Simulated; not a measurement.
# Y2Ti2S2O5: where the electrons are, part 2 of 2

For Y2Ti2S2O5 at its listed geometry, this session asks how the density differs from that of free atoms, which states sit where, how compression changes the bonding charge, how the density follows a moved atom and how the functional moves the density.

DFT PBE, scalar-relativistic, plane waves, PAW. Earlier steps stand in the parts before.

## 5. The cell at 94 % of its volume

Fractional coordinates and the k mesh are kept.

Contents of input.yaml:

```yaml
crystal:
  lattice:
    - [0.0, -3.718512787, 0.0]
    - [3.718512787, 0.0, 0.0]
    - [-1.8592563935, 1.8592563935, 11.3096448885]
  atoms:
    - { symbol: "Y", position: [0.666698, 0.666698, 0.333396] }
    - { symbol: "Y", position: [0.333302, 0.333302, 0.666604] }
    - { symbol: Ti, position: [0.921493, 0.921493, 0.842986] }
    - { symbol: Ti, position: [0.078507, 0.078507, 0.157014] }
    - { symbol: S, position: [0.794752, 0.794752, 0.589504] }
    - { symbol: S, position: [0.205248, 0.205248, 0.410496] }
    - { symbol: O, position: [0.0, 0.0, 0.0] }
    - { symbol: O, position: [0.900805, 0.400805, 0.80161] }
    - { symbol: O, position: [0.599195, 0.099195, 0.19839] }
    - { symbol: O, position: [0.400805, 0.900805, 0.80161] }
    - { symbol: O, position: [0.099195, 0.599195, 0.19839] }
basis:
  ecutwfc: 420
  fft_grid_basis: typed
kpoints:
  mp_grid: { grid: [8, 8, 8] }
hamiltonian:
  xc: pbe
  pseudopotentials: { kind: paw }
scf:
  occupations: { method: gaussian, width: 0.05 }
output:
  forces: true
  stress: true
  eigenvalues: true
  bader: true
  write_density: true
  volumetric_format: npy
  elf: true
```

On the command line:

```console
dft run input.yaml --threads 4 --pin off --max-ram 8192MiB --backend cpu --events-out ev --progress --plain --runs-dir out
```

Standard output, cut to the lines that bear on the results:

```text
Warning: RAYON_NUM_THREADS=4 ignored (pool sized by the plan → 4); use --threads N
[...]
Pseudopotentials: kind: paw
Pseudopotential: Y, paw, valence charge 11, recommended cutoff 420 eV (normal), Y.paw
Pseudopotential: Ti, paw, valence charge 12, recommended cutoff 420 eV (normal), Ti.paw
Pseudopotential: S, paw, valence charge 6, recommended cutoff 420 eV (normal), S.paw
Pseudopotential: O, paw, valence charge 6, recommended cutoff 420 eV (normal), O.paw
Functional definition: PBE
[...]
Crystal: 11 atoms, lattice volume = 156.382 Å³
Basis set: ecut = 420 eV, 3041 PW (Γ), exchange–correlation on 50×50×160 points (8 copies of the dense FFT grid, shifted against one another)
Bands: 55, of which v1, the nominal top of the filled ones, is band 44 counted from 1 (43 counted from 0)
Symmetry: 16 space group operations
Space group: I4/mmm (ITA 139), of the structure as read, at distance tolerance 5.4e-5 Å
[...]
  atom   4  Ti     0.00000000     0.00000000     0.18211927
  atom   5  S      0.00000000     0.00000000    -0.20646521
  atom   6  S      0.00000000     0.00000000     0.20646521
  atom   7  O      0.00000000    -0.00000000     0.00000000
  atom   8  O      0.00000000     0.00000000    -0.09303092
[...]
--- Stress (GPa, compression-positive) ---
        9.399041       0.000000       0.000000
        0.000000       9.399041       0.000000
        0.000000       0.000000       8.764521
  P = ⅓ Tr σ = 9.1875 GPa (91.875 kbar)
--- Band table (eV; the first three rows and the last of 59) ---
[...]
--- Bader charges: 11 sites ---
  site symbol  charge [e]  shift [e]
     0      Y      2.0307     0.0001
     1      Y      2.0307     0.0001
     2     Ti      2.2314     0.0065
     3     Ti      2.2314     0.0065
     4      S     -1.2591     0.0000
     5      S     -1.2591     0.0000
     6      O     -1.0500     0.0058
     7      O     -1.2390     0.0017
     8      O     -1.2390     0.0017
     9      O     -1.2390     0.0017
    10      O     -1.2390     0.0017
  estimated error of the sums over rays = 6.8e-4 e
```

Wall time 50 s (4 threads of Arm Neoverse N1, shared host); peak memory 0.77 GiB.

Deformation density at this volume.

Deformation density in a lattice plane of the grid's cell (edges 3.72 and 11.61 Å, at 0.079 of the third edge), which holds Ti and O.

Values in 10⁻³ e/Å³, 12 rows by 6 columns:
```
  21.76  -38.56  -27.38  -20.13  -38.41  -16.46
-111.27  -15.93   79.51   81  -15.98 -105.75
 -35.75  -18.83   54.69   17  -36.26  -27.87
  13.31  -20.51  -44.45  -20.30   12.85   21.47
  22.14  -25.86  -42.04   -1.19   32.37   32.62
  -7.29   14.36   14.36   -7.29  -15.49  -15.49
  51.32   -1.75   30.93   30.69  -23.32   -1.92
  37.37   30.40   36.17   -7.89  -37.51   -8.01
 -54.70  -52.88  -26.13   79.71  116.62   24.46
-142.87 -142.63   85.06  209.45  205.43   86.69
  79.91   14.22  -34.81  -16.28  -23.85  -27.89
 111.44   66.94  -11.36  -20.84  -11.36   66.94
```
Columns run along the first of these edges and rows up along the second, over one cell in 6 and 12 even steps from the bottom left corner. Atoms in the plane (fractional): Ti at (0.08, 0.16), O at (0.60, 0.20).

**What does the deformation density say about the bonding?**

- O–Ti (1.78 Å): Δρ is +0.16 e/Å³ at the midpoint.
- O–Y (2.41 Å): Δρ is +0.005 e/Å³ at the midpoint, with little build-up between the atoms.
- S–Y (2.77 Å): Δρ is +0.04 e/Å³ at the midpoint.
- Outside the cores the largest gain is 0.29 e/Å³, at the edge of the Ti core regions, and the largest loss 0.1 e/Å³, at the edge of the Ti core regions.
- The rearranged charge, half the integral of |Δρ|, is about 0.27 e an atom.
- Bader charges: Y +2.03, Ti +2.23, S −1.26 and O −1.24 to −1.05 e.

**Does the calculation give a gap?**

It is gapped, with a Kohn–Sham gap of 0.89 eV on the k-point mesh.

## 6. Moving S6 by 0.10 Å

The shift is (0.000, 0.000, 0.100) Å; all periodic copies of the atom move with it.

Contents of input.yaml:

```yaml
crystal:
  lattice:
    - [0.0, -3.796004, 0.0]
    - [3.796004, 0.0, 0.0]
    - [-1.898002, 1.898002, 11.54533]
  atoms:
    - { symbol: "Y", position: [0.666698, 0.666698, 0.333396] }
    - { symbol: "Y", position: [0.333302, 0.333302, 0.666604] }
    - { symbol: Ti, position: [0.921493, 0.921493, 0.842986] }
    - { symbol: Ti, position: [0.078507, 0.078507, 0.157014] }
    - { symbol: S, position: [0.794752, 0.794752, 0.589504] }
    - { symbol: S, position: [0.2095787554, 0.2095787554, 0.4191575108] }
    - { symbol: O, position: [0.0, 0.0, 0.0] }
    - { symbol: O, position: [0.900805, 0.400805, 0.80161] }
    - { symbol: O, position: [0.599195, 0.099195, 0.19839] }
    - { symbol: O, position: [0.400805, 0.900805, 0.80161] }
    - { symbol: O, position: [0.099195, 0.599195, 0.19839] }
basis:
  ecutwfc: 420
  fft_grid_basis: typed
kpoints:
  mp_grid: { grid: [8, 8, 8] }
hamiltonian:
  xc: pbe
  pseudopotentials: { kind: paw }
scf:
  occupations: { method: gaussian, width: 0.05 }
output:
  forces: true
  stress: true
  eigenvalues: true
  bader: true
  write_density: true
  volumetric_format: npy
```

On the command line:

```console
dft run input.yaml --threads 4 --pin off --max-ram 8192MiB --backend cpu --events-out ev --progress --plain --runs-dir out
```

Standard output, cut to the lines that bear on the results:

```text
Warning: RAYON_NUM_THREADS=4 ignored (pool sized by the plan → 4); use --threads N
[...]
Pseudopotentials: kind: paw
Pseudopotential: Y, paw, valence charge 11, recommended cutoff 420 eV (normal), Y.paw
Pseudopotential: Ti, paw, valence charge 12, recommended cutoff 420 eV (normal), Ti.paw
Pseudopotential: S, paw, valence charge 6, recommended cutoff 420 eV (normal), S.paw
Pseudopotential: O, paw, valence charge 6, recommended cutoff 420 eV (normal), O.paw
Functional definition: PBE
[...]
Crystal: 11 atoms, lattice volume = 166.364 Å³
Basis set: ecut = 420 eV, 3235 PW (Γ), exchange–correlation on 54×54×160 points (8 copies of the dense FFT grid, shifted against one another)
Bands: 55, of which v1, the nominal top of the filled ones, is band 44 counted from 1 (43 counted from 0)
Symmetry: 8 space group operations
Space group: I4mm (ITA 107), of the structure as read, at distance tolerance 5.5e-5 Å
[...]
  atom   4  Ti    -0.00000000     0.00000000    -0.36463108
  atom   5  S      0.00000000    -0.00000000     0.13575954
  atom   6  S     -0.00000000     0.00000000    -0.81788591
  atom   7  O      0.00000000     0.00000000     0.32702345
  atom   8  O      0.00000000     0.00000000    -0.00130867
[...]
--- Stress (GPa, compression-positive) ---
       -1.131157       0.000000       0.000000
        0.000000      -1.131157       0.000000
        0.000000       0.000000      -1.181920
  P = ⅓ Tr σ = -1.1481 GPa (-11.481 kbar)
--- Band table (eV; the first three rows and the last of 59) ---
[...]
--- Bader charges: 11 sites ---
  site symbol  charge [e]  shift [e]
     0      Y      2.0515     0.0001
     1      Y      2.0475     0.0001
     2     Ti      2.2324     0.0049
     3     Ti      2.2316     0.0050
     4      S     -1.2609     0.0000
     5      S     -1.2729     0.0000
     6      O     -1.0493     0.0046
     7      O     -1.2423     0.0013
     8      O     -1.2476     0.0013
     9      O     -1.2423     0.0013
    10      O     -1.2476     0.0013
  estimated error of the sums over rays = 5.3e-4 e
```

It took 56 s on 4 threads of Arm Neoverse N1, shared host; peak memory 0.74 GiB.

Change of the density less the rigid motion of the neutral atom's own density.

About 0.08 e is rearranged in the cell. The largest gain outside the cores, 0.02 e/Å³, lies 1.1 Å from a S nucleus, and the largest loss, 0.01 e/Å³, 1.6 Å from a Ti nucleus.

The force on it changes by 0.79 eV/Å along the move, against it: a stiffness of about 7.9 eV/Å² for this sublattice shift.

## 7. The same cell with PBE+U

Contents of input.yaml:

```yaml
crystal:
  lattice:
    - [0.0, -3.796004, 0.0]
    - [3.796004, 0.0, 0.0]
    - [-1.898002, 1.898002, 11.54533]
  atoms:
    - { symbol: "Y", position: [0.666698, 0.666698, 0.333396] }
    - { symbol: "Y", position: [0.333302, 0.333302, 0.666604] }
    - { symbol: Ti, position: [0.921493, 0.921493, 0.842986] }
    - { symbol: Ti, position: [0.078507, 0.078507, 0.157014] }
    - { symbol: S, position: [0.794752, 0.794752, 0.589504] }
    - { symbol: S, position: [0.205248, 0.205248, 0.410496] }
    - { symbol: O, position: [0.0, 0.0, 0.0] }
    - { symbol: O, position: [0.900805, 0.400805, 0.80161] }
    - { symbol: O, position: [0.599195, 0.099195, 0.19839] }
    - { symbol: O, position: [0.400805, 0.900805, 0.80161] }
    - { symbol: O, position: [0.099195, 0.599195, 0.19839] }
basis:
  ecutwfc: 420
  fft_grid_basis: typed
kpoints:
  mp_grid: { grid: [8, 8, 8] }
hamiltonian:
  xc: pbe
  hubbard: { sites: [{ species: Ti, l: d, u_eff: 4.0 }] }
  pseudopotentials: { kind: paw }
scf:
  occupations: { method: gaussian, width: 0.05 }
output:
  forces: true
  stress: true
  eigenvalues: true
  bader: true
  write_density: true
  volumetric_format: npy
```

On the command line:

```console
dft run input.yaml --threads 4 --pin off --max-ram 8192MiB --backend cpu --events-out ev --progress --plain --runs-dir out
```

Standard output, cut to the lines that bear on the results:

```text
Warning: RAYON_NUM_THREADS=4 ignored (pool sized by the plan → 4); use --threads N
Y: projections on atomic orbitals take those of the free atom [Ar 3d10] 4s2 4p6 4d1 5s2, of charge +0.00 (hamiltonian.pseudopotentials.projection_atoms); the dataset's partial waves leave at most 3.7e-6 of an orbital's norm unspanned inside its sphere
Ti: projections on atomic orbitals take those of the free atom [Ne] 3s2 3p6 3d2 4s2, of charge +0.00 (hamiltonian.pseudopotentials.projection_atoms); the dataset's partial waves leave at most 4.1e-7 of an orbital's norm unspanned inside its sphere
S: projections on atomic orbitals take those of the free atom [Ne] 3s2 3p4, of charge +0.00 (hamiltonian.pseudopotentials.projection_atoms); the dataset's partial waves leave at most 1.6e-7 of an orbital's norm unspanned inside its sphere
[...]
  atom   5  S      0.00000000     0.00000000     0.03366772
  atom   6  S      0.00000000     0.00000000    -0.03366772
  atom   7  O     -0.00000000     0.00000000     0.00000000
  atom   8  O      0.00000000    -0.00000000    -0.20266740
[...]
--- Stress (GPa, compression-positive) ---
        0.484434       0.000000       0.000000
        0.000000       0.484434       0.000000
        0.000000       0.000000       0.079691
  P = ⅓ Tr σ = 0.3495 GPa (3.495 kbar)
--- Band table (eV; the first three rows and the last of 59) ---
[...]
Occupation matrices written to <dir>
--- Bader charges: 11 sites ---
  site symbol  charge [e]  shift [e]
     0      Y      2.0505     0.0001
     1      Y      2.0505     0.0001
     2     Ti      2.3568     0.0050
     3     Ti      2.3567     0.0050
     4      S     -1.2792     0.0000
     5      S     -1.2792     0.0000
     6      O     -1.1113     0.0046
     7      O     -1.2862     0.0013
     8      O     -1.2862     0.0013
     9      O     -1.2862     0.0013
    10      O     -1.2862     0.0013
  estimated error of the sums over rays = 4.6e-4 e
```

Wall time 63 s (4 threads of Arm Neoverse N1, shared host); peak memory 1.2 GiB.

Density with PBE+U less that of the base run, valid outside the PAW spheres.

The difference in a lattice plane of the grid's cell (edges 3.80 and 11.85 Å, at 0.079 of the third edge), which holds Ti and O.

Ten even steps from ' ' (-36.52 × 10⁻³ e/Å³) to '@' (43.94 × 10⁻³ e/Å³):
```
++++==========++
::--========--::
..--==++++==::::
::--++++++==--::
======++========
================
================
================
================
================
================
================
================
================
==========++====
  ::..==++**++--
    --++++++++--
::::--========--
==++==========++
@@##++======++##
```
Columns run along the first of these edges and rows up along the second, over one cell in 8 and 20 even steps from the bottom left corner. Atoms in the plane (fractional): Ti at (0.08, 0.16), O at (0.60, 0.20).

**What differs between the two levels of theory?**

PBE+U has more density at the edge of the O core regions (up to 0.02 e/Å³) and less at the edge of the Ti core regions (by 0.01 e/Å³).
Bader charges are Y +2.05, Ti +2.23, S −1.27 and O −1.24 to −1.05 e with PBE and Y +2.05, Ti +2.36, S −1.28 and O −1.29 to −1.11 e with PBE+U.
The gap on the mesh is 0.85 eV with PBE and 1.48 eV with PBE+U.

## 8. Results

This closing draws on all 2 parts.

| quantity | value |
| --- | --- |
| gap on the mesh | 0.85 eV |
| pressure | -0.9 GPa |
| Bader charges | Y +2.05, Ti +2.23, S -1.27, O -1.24 to -1.05 e |
| the top of the valence band | S 3p (80 %) and O 2p (10 %) |
| the bottom of the conduction band | Ti 3d (90 %) |
| at 94 % volume | 9.2 GPa, gap 0.89 eV, Bader Y +2.03, Ti +2.23, S -1.26, O -1.24 to -1.05 e |
| stiffness against the shift of S6 | 7.9 eV/Å² |
| with PBE+U | gap 1.48 eV, 0.3 GPa, 63 s against 54 s |

What this shows: O–Ti goes from 1.81 to 1.78 Å with the volume, and the deformation density at its midpoint stays at +0.16 e/Å³. PBE+U has more density at the edge of the O core regions (up to 0.02 e/Å³) and less at the edge of the Ti core regions (by 0.01 e/Å³).
